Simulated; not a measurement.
# Na3ZnO: from a guess to a relaxed structure

Aim: relax a trial structure of Na3ZnO and see where it ends.

Method: DFT PBE, scalar-relativistic, plane waves, PAW.

### Step 1. Starting point

Symmetry: Pm-3m, No. 221, cubic system. Conventional cell: a = 4.456 Å, b = 4.456 Å, c = 4.456 Å, α = 90.00°, β = 90.00°, γ = 90.00°. Na (site symmetry 4/mmm) has 2 O at 2.23 Å as nearest neighbours. Zn (site symmetry m-3m) has 12 Na at 3.15 Å as nearest neighbours. Around O (site symmetry m-3m) lie 6 Na at 2.23 Å.

Structure file:

```cif
data_structure
_symmetry_space_group_name_H-M 'P 1'
_symmetry_Int_Tables_number 1
_cell_length_a 4.4563
_cell_length_b 4.4563
_cell_length_c 4.4563
_cell_angle_alpha 90.000
_cell_angle_beta 90.000
_cell_angle_gamma 90.000
_cell_volume 88.50
loop_
_atom_site_label
_atom_site_type_symbol
_atom_site_fract_x
_atom_site_fract_y
_atom_site_fract_z
_atom_site_occupancy
Na1 Na 0.50000 0.50000 0.00000 1
Na2 Na 0.50000 0.00000 0.50000 1
Na3 Na 0.00000 0.50000 0.50000 1
Zn1 Zn 0.00000 0.00000 0.00000 1
O1 O 0.50000 0.50000 0.50000 1
```

The cell is invented: species swapped into a database cell of Dy3AlN (Pm-3m, No. 221), with Na on the Dy sites, Zn on the Al sites and O on the N sites. The dimensions are guesses.

### Step 2. A first look at the guess

Input file input.yaml:

```yaml
crystal:
  lattice:
    - [4.45630869, 0.0, 0.0]
    - [0.0, 4.45630869, 0.0]
    - [0.0, 0.0, 4.45630869]
  atoms:
    - { symbol: Na, position: [0.5, 0.5, 0.0] }
    - { symbol: Na, position: [0.5, 0.0, 0.5] }
    - { symbol: Na, position: [0.0, 0.5, 0.5] }
    - { symbol: Zn, position: [0.0, 0.0, 0.0] }
    - { symbol: O, position: [0.5, 0.5, 0.5] }
basis:
  ecutwfc: 420
kpoints:
  mp_grid: { grid: [4, 4, 4] }
hamiltonian:
  xc: pbe
scf:
  occupations: { method: gaussian, width: 0.1 }
  lower_state_search: "off"
output:
  forces: true
  stress: true
  eigenvalues: true
```

On the command line:

```
$ dft run input.yaml --threads 1 --pin off --max-ram 2048MiB --backend cpu --events-out ev --progress --plain --runs-dir out
```

What it wrote (excerpt; [...] marks lines left out):

```text
[...]
SCF converged after 6 iterations
Free energy (F): -8345.889471 eV
[...]
E sigma→0 (E₀):  -8345.885927 eV
Entropy (-TS):   -0.007088 eV (-1.418 meV/atom)
Fermi energy:    5.416869 eV
[...]
--- Forces (eV/Å), atoms counted from 1 ---
  atom   1  Na     0.00000000    -0.00000000    -0.00000000
  atom   2  Na     0.00000000    -0.00000000     0.00000000
  atom   3  Na     0.00000000     0.00000000     0.00000000
  atom   4  Zn    -0.00000000    -0.00000000    -0.00000000
  atom   5  O      0.00000000    -0.00000000     0.00000000
[...]
--- Stress (GPa, compression-positive) ---
        5.399630      -0.000000       0.000000
        0.000000       5.399630       0.000000
        0.000000       0.000000       5.399630
  P = ⅓ Tr σ = 5.3996 GPa (53.996 kbar)
--- Band table (eV; the first three rows and the last of 10) ---
[...]
```

Wall time 1.6 s (1 thread of Arm Neoverse V1, shared host); peak memory 0.31 GiB.

Read-out: pressure 5.4 GPa, largest force 0.00 eV/Å, gap on this mesh none (metal). A cheap, loose relaxation comes first.

### Step 3. Spin check on a coarse mesh

input.yaml, as its differences from that of step 2:

```diff
@@ -10,3 +10,3 @@
     - { symbol: Zn, position: [0.0, 0.0, 0.0] }
-    - { symbol: O, position: [0.5, 0.5, 0.5] }
+    - { symbol: O, position: [0.5, 0.5, 0.5], spin: 1.0 }
 basis:
@@ -24 +24,4 @@
   eigenvalues: true
+  populations: true
+magnetization:
+  spin_polarized: true
```

On the command line:

```
$ dft run input.yaml --threads 1 --pin off --max-ram 2048MiB --backend cpu --events-out ev --progress --plain --runs-dir out
```

What it wrote (excerpt; [...] marks lines left out):

```text
[...]
SCF converged after 15 iterations
Magnetization: 0.0000 μB (22.5000 up, 22.5000 down)
Absolute magnetization: 0.0000 μB (∫|ρ↑−ρ↓|, with the PAW one-centre terms)
Spin contamination: 0.0000 ħ² per cell (⟨S²⟩ above its minimum at these occupations)
[...]
       -0.000000       5.399505       0.000000
        0.000000       0.000000       5.399505
  P = ⅓ Tr σ = 5.3995 GPa (53.995 kbar)
--- Band table (eV; the first three rows and the last of 20) ---
[...]
--- Löwdin populations: 5 sites ---
  site symbol       q [e]    m [muB]
     0     Na      8.5805     0.0000
     1     Na      8.5805     0.0000
     2     Na      8.5805     0.0000
     3     Zn     11.5413    -0.0000
     4      O      7.2497    -0.0000
  spilling = 0.010388 (of n_electrons = 45.000000)
```

It took 5.2 s on 1 thread of Arm Neoverse V1, shared host; peak memory 0.34 GiB.

Per atom:

| atom | Löwdin electrons |
| --- | --- |
| Na1 | 8.58 |
| Na2 | 8.58 |
| Na3 | 8.58 |
| Zn4 | 11.54 |
| O5 | 7.25 |

The Löwdin counts miss 0.47 of the 45 electrons, which the atomic orbitals do not span, so they are no charges.

The same cell is solved with trial moments on O. The largest site moment that stays is 0.00 μB and the cell's total 0.00 μB. The workflow keeps spin only above 0.25 μB on a site, so the next run goes without spin.

[end of part 1 of 3]
